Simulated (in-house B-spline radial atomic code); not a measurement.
**Ag⁺: RPA and G0W0 on different mean-field starts**

Aim: see how far the highest quasi-particle level and the RPA correlation energy of Ag⁺ depend on the orbitals that they are built on.

Program: an in-house B-spline radial atomic code, version 1. Level of theory: RPA, second order, AC-SOSEX and G0W0 (contour deformation) on a non-relativistic mean field, all electrons; no spin-orbit coupling, Breit or QED terms. These are calculated values, not measurements, unless marked.

**What was measured.**

NIST Atomic Spectra Database, ionization energies reports: ionisation energy of Ag⁺ 21.4844 eV.

The results are compared with them further down.

### Step 1. What is computed

| Quantity | Value |
| --- | --- |
| element | silver (Z = 47) |
| charge | +1 |
| electrons | 46 |
| configuration | [Kr] 4d10 |
| Hamiltonian | non-relativistic, point nucleus |
| starts | Hartree-Fock, LDA (VWN5), PBE, PBE0, r2SCAN, HSE06, B3LYP, SCAN, TPSS, BHandHLYP, CAM-B3LYP, LC-ωPBE, ωB97X, PBEsol, BLYP, r2SCAN0, exchange-only LDA |

Outer shells as boxes (Hund's rule):

Ag+
```
[Kr] core
4d [↑↓][↑↓][↑↓][↑↓][↑↓]
```

### Step 2. The run with the Hartree-Fock start

Settings, as recorded:

```ini
Z = 47
electrons = 46.0
configuration = [Kr] 4d10
hamiltonian = nr
method = hf
lmax = 9
spin_polarised = False
box_radius = 23.78
intervals = 55
```

The run is started by

```
python run_gw.py task.json out
```

One command runs all members of the session, one after another, from task.json.

From the run's result record (rounded, not every field):

```text
status: converged
energies [hartree]:
  mean_field: -5197.481334
  exx_total: -5197.481333
  exchange: -143.9222192
  rpa: -3.2389279
  rpa_summed: -3.1852589
  direct_second_order: -3.6262619
  second_order_exchange: 1.0118157
  sosex: 0.95045149
rpa_by_multipole [hartree]: [-0.634254, -1.17106, -0.56455, -0.37595, -0.202011, -0.121988, -0.0606423, -0.0336612, -0.0141873, -0.0054208, -0.00130011, -0.00023058]
polarisability [bohr^3: independent particles, RPA]: [8.32442, 5.58072]
gap [hartree]: 0.610743
levels [hartree]:
  - {"name": "4d", "occ": 1, "e": -0.825321, "sx": -1.319648, "vxc": -1.319648, "sc": 0.004865646, "z": 0.9438128, "qp": -0.8228997, "tail": -0.002444309}
  - {"name": "5s", "occ": 0, "e": -0.214578, "sx": -0.06553384, "vxc": -0.06553384, "sc": -0.03296968, "z": 0.9848206, "qp": -0.2478584, "tail": -0.0003106786}
```

It took 1.3 s on 1 thread, shared host.

In the record, exx_total is the Hartree-Fock functional on the start's orbitals, rpa_summed the RPA energy up to lmax and rpa the same with the tail beyond it, gap the smallest same-spin excitation energy of the start. For a level, e is the start's value, sx and sc the exchange and correlation self-energies, vxc the start's own term, z the quasi-particle weight, and qp = e + sx − vxc + sc + tail. Deeper levels of weight under 0.85 meet poles of the self-energy and are not shown.

Highest level 4d: -22.46 eV in the start, -22.39 eV after G0W0, weight 0.94.

The largest part of the RPA energy comes from multipole 1 (37 % of the sum).

### Step 3. The run with the LDA (VWN5) start

Settings: those of step 2 with these lines changed.

```diff
@@ -4,3 +4,3 @@
 hamiltonian = nr
-method = hf
+method = lda,vwn
 lmax = 9
```

Results of the run:

```text
status: converged
energies [hartree]:
  mean_field: -5194.755724
  exx_total: -5197.42851
  exchange: -143.6743418
  rpa: -3.5476599
  rpa_summed: -3.493155
  direct_second_order: -4.1136178
  second_order_exchange: 1.1303677
  sosex: 1.0397922
rpa_by_multipole [hartree]: [-0.714885, -1.29091, -0.618231, -0.406538, -0.215244, -0.12857, -0.0627602, -0.0344825, -0.0144788, -0.00550801, -0.00131799, -0.000232411]
polarisability [bohr^3: independent particles, RPA]: [15.6024, 8.89288]
gap [hartree]: 0.1954352
levels [hartree]:
  - {"name": "4d", "occ": 1, "e": -0.5937169, "sx": -1.306332, "vxc": -1.048804, "sc": 0.05467748, "z": 0.3960364, "qp": -0.7976068, "tail": -0.001040021}
  - {"name": "5s", "occ": 0, "e": -0.3982816, "sx": -0.1267777, "vxc": -0.3281646, "sc": -0.07097384, "z": 0.9418982, "qp": -0.2684315, "tail": -0.0005629736}
```

Wall time 1.4 s (1 thread, shared host).

With weight 0.40 the 4d quasi-particle is not well defined here; its G0W0 value is not used.

### Step 4. The run with the PBE start

Settings: those of step 3 with these lines changed.

```diff
@@ -4,3 +4,3 @@
 hamiltonian = nr
-method = lda,vwn
+method = pbe,pbe
 lmax = 9
```

Results of the run:

```text
status: converged
energies [hartree]:
  mean_field: -5199.31083
  exx_total: -5197.448714
  exchange: -143.7644676
  rpa: -3.5411734
  rpa_summed: -3.4865753
  direct_second_order: -4.1017006
  second_order_exchange: 1.1280853
  sosex: 1.0384142
rpa_by_multipole [hartree]: [-0.710077, -1.28919, -0.617585, -0.406555, -0.215405, -0.128787, -0.0628653, -0.0345398, -0.0145005, -0.0055169, -0.00132035, -0.000232899]
polarisability [bohr^3: independent particles, RPA]: [15.6107, 8.96733]
gap [hartree]: 0.1956834
levels [hartree]:
  - {"name": "4d", "occ": 1, "e": -0.5833103, "sx": -1.307886, "vxc": -1.044217, "sc": 0.05949362, "z": 0.3380846, "qp": -0.788377, "tail": -0.0008901906}
  - {"name": "5s", "occ": 0, "e": -0.3876269, "sx": -0.1202944, "vxc": -0.3073598, "sc": -0.06814245, "z": 0.9439671, "qp": -0.269242, "tail": -0.0005380606}
```

Wall time 1.4 s (1 thread, shared host).

With weight 0.34 the 4d quasi-particle is not well defined here; its G0W0 value is not used.

### Step 5. The run with the PBE0 start

Settings: those of step 4 with these lines changed.

```diff
@@ -4,3 +4,3 @@
 hamiltonian = nr
-method = pbe,pbe
+method = pbe0
 lmax = 9
```

Results of the run:

```text
status: converged
energies [hartree]:
  mean_field: -5199.462151
  exx_total: -5197.46449
  exchange: -143.8216034
  rpa: -3.4550993
  rpa_summed: -3.4006938
  direct_second_order: -3.9577409
  second_order_exchange: 1.0929731
  sosex: 1.0129791
rpa_by_multipole [hartree]: [-0.687858, -1.25544, -0.602269, -0.398117, -0.211827, -0.127042, -0.0623293, -0.0343385, -0.0144287, -0.00549648, -0.00131625, -0.000232635]
polarisability [bohr^3: independent particles, RPA]: [12.5739, 7.6285]
gap [hartree]: 0.3094216
levels [hartree]:
  - {"name": "4d", "occ": 1, "e": -0.6519981, "sx": -1.313431, "vxc": -1.128802, "sc": 0.02607095, "z": 0.8906379, "qp": -0.8128973, "tail": -0.002341343}
  - {"name": "5s", "occ": 0, "e": -0.3425765, "sx": -0.1085265, "vxc": -0.2469022, "sc": -0.0580493, "z": 0.9615597, "qp": -0.2627441, "tail": -0.0004940097}
```

Wall time 1.5 s (1 thread, shared host).

G0W0 moves 4d down by 4.38 eV, to -22.12 eV.

### Step 6. The run with the r2SCAN start

Settings: those of step 5 with these lines changed.

```diff
@@ -4,3 +4,3 @@
 hamiltonian = nr
-method = pbe0
+method = r2scan
 lmax = 9
```

Results of the run:

```text
status: converged
energies [hartree]:
  mean_field: -5199.811107
  exx_total: -5197.46457
  exchange: -143.8366527
  rpa: -3.4857179
  rpa_summed: -3.4319584
  direct_second_order: -4.0162889
  second_order_exchange: 1.1058828
  sosex: 1.0213137
rpa_by_multipole [hartree]: [-0.696092, -1.27179, -0.607606, -0.400331, -0.212045, -0.126913, -0.0619258, -0.0340156, -0.0142802, -0.00543281, -0.00129973, -0.000229056]
polarisability [bohr^3: independent particles, RPA]: [14.0809, 8.25707]
gap [hartree]: 0.2245317
levels [hartree]:
  - {"name": "4d", "occ": 1, "e": -0.5896247, "sx": -1.316188, "vxc": -1.069288, "sc": 0.04124536, "z": 0.7764642, "qp": -0.7972805, "tail": -0.002001109}
  - {"name": "5s", "occ": 0, "e": -0.365093, "sx": -0.1204049, "vxc": -0.2898083, "sc": -0.064675, "z": 0.9514768, "qp": -0.2608867, "tail": -0.0005220815}
```

Wall time 1.5 s (1 thread, shared host).

The 4d level moves from -16.04 to -21.70 eV (weight 0.78).

### Step 7. The run with the HSE06 start

Settings: those of step 6 with these lines changed.

```diff
@@ -4,3 +4,3 @@
 hamiltonian = nr
-method = r2scan
+method = hse06
 lmax = 9
```

Results of the run:

```text
status: converged
energies [hartree]:
  mean_field: -5199.375651
  exx_total: -5197.465507
  exchange: -143.8158048
  rpa: -3.4634213
  rpa_summed: -3.4089965
  direct_second_order: -3.9734182
  second_order_exchange: 1.0969364
  sosex: 1.0156694
rpa_by_multipole [hartree]: [-0.689365, -1.25932, -0.603785, -0.398946, -0.212143, -0.12722, -0.0623787, -0.0343571, -0.0144352, -0.00549846, -0.00131669, -0.000232709]
polarisability [bohr^3: independent particles, RPA]: [13.1443, 7.8819]
gap [hartree]: 0.2790878
levels [hartree]:
  - {"name": "4d", "occ": 1, "e": -0.6369063, "sx": -1.312272, "vxc": -1.110636, "sc": 0.02952915, "z": 0.8782776, "qp": -0.8113233, "tail": -0.002309431}
  - {"name": "5s", "occ": 0, "e": -0.3578184, "sx": -0.1097463, "vxc": -0.2639254, "sc": -0.05993048, "z": 0.9580603, "qp": -0.2640692, "tail": -0.0004994065}
```

Run time: 1.6 s. Hardware: 1 thread, shared host.

The 4d level moves from -17.33 to -22.08 eV (weight 0.88).

### Step 8. The run with the B3LYP start

Settings: those of step 7 with these lines changed.

```diff
@@ -4,3 +4,3 @@
 hamiltonian = nr
-method = hse06
+method = b3lyp
 lmax = 9
```

Results of the run:

```text
status: converged
energies [hartree]:
  mean_field: -5199.851067
  exx_total: -5197.455824
  exchange: -143.7874914
  rpa: -3.4747035
  rpa_summed: -3.4203483
  direct_second_order: -3.9914723
  second_order_exchange: 1.1007516
  sosex: 1.01845
rpa_by_multipole [hartree]: [-0.694907, -1.26261, -0.605484, -0.399623, -0.212405, -0.127186, -0.0623397, -0.0343262, -0.0144251, -0.00549226, -0.00131493, -0.000232076]
polarisability [bohr^3: independent particles, RPA]: [13.4818, 8.07707]
gap [hartree]: 0.2779264
levels [hartree]:
  - {"name": "4d", "occ": 1, "e": -0.6422145, "sx": -1.308708, "vxc": -1.105939, "sc": 0.03023989, "z": 0.8765982, "qp": -0.8170384, "tail": -0.002294457}
  - {"name": "5s", "occ": 0, "e": -0.3642881, "sx": -0.1114698, "vxc": -0.2702511, "sc": -0.06107136, "z": 0.9567919, "qp": -0.2670854, "tail": -0.0005072633}
```

Wall time 1.5 s (1 thread, shared host).

Highest level 4d: -17.48 eV in the start, -22.23 eV after G0W0, weight 0.88.

### Step 9. The run with the SCAN start

Settings: those of step 8 with these lines changed.

```diff
@@ -4,3 +4,3 @@
 hamiltonian = nr
-method = b3lyp
+method = scan,scan
 lmax = 9
```

Results of the run:

```text
status: converged
energies [hartree]:
  mean_field: -5200.183497
  exx_total: -5197.462978
  exchange: -143.8380739
  rpa: -3.4840516
  rpa_summed: -3.4303969
  direct_second_order: -4.0151356
  second_order_exchange: 1.1051567
  sosex: 1.0205348
rpa_by_multipole [hartree]: [-0.696333, -1.2714, -0.60726, -0.399947, -0.211807, -0.126682, -0.0618108, -0.0339516, -0.0142552, -0.00542245, -0.0012972, -0.000228552]
polarisability [bohr^3: independent particles, RPA]: [14.282, 8.34329]
gap [hartree]: 0.2204914
levels [hartree]:
  - {"name": "4d", "occ": 1, "e": -0.5896908, "sx": -1.31481, "vxc": -1.066955, "sc": 0.04220481, "z": 0.7550697, "qp": -0.7972798, "tail": -0.001938559}
  - {"name": "5s", "occ": 0, "e": -0.3691995, "sx": -0.1204501, "vxc": -0.2942121, "sc": -0.06558576, "z": 0.9502503, "qp": -0.2615508, "tail": -0.0005275093}
```

Wall time 1.5 s (1 thread, shared host).

G0W0 moves 4d down by 5.65 eV, to -21.70 eV.

### Step 10. The run with the TPSS start

Settings: those of step 9 with these lines changed.

```diff
@@ -4,3 +4,3 @@
 hamiltonian = nr
-method = scan,scan
+method = tpss,tpss
 lmax = 9
```

Results of the run:

```text
status: converged
energies [hartree]:
  mean_field: -5199.563165
  exx_total: -5197.458311
  exchange: -143.7804239
  rpa: -3.5240512
  rpa_summed: -3.4697049
  direct_second_order: -4.0747019
  second_order_exchange: 1.1213127
  sosex: 1.0333067
rpa_by_multipole [hartree]: [-0.705016, -1.28408, -0.614665, -0.404793, -0.214452, -0.128251, -0.0625899, -0.0343841, -0.014435, -0.00549174, -0.00131411, -0.000231714]
polarisability [bohr^3: independent particles, RPA]: [15.1151, 8.76071]
gap [hartree]: 0.20509
levels [hartree]:
  - {"name": "4d", "occ": 1, "e": -0.5794441, "sx": -1.311009, "vxc": -1.046258, "sc": 0.05461036, "z": 0.4534408, "qp": -0.7907696, "tail": -0.001185778}
  - {"name": "5s", "occ": 0, "e": -0.374354, "sx": -0.1180465, "vxc": -0.29146, "sc": -0.06577313, "z": 0.9475267, "qp": -0.2672392, "tail": -0.0005255675}
```

It took 1.4 s on 1 thread, shared host.

With weight 0.45 the 4d quasi-particle is not well defined here; its G0W0 value is not used.

(Part 1 of 2 ends here.)
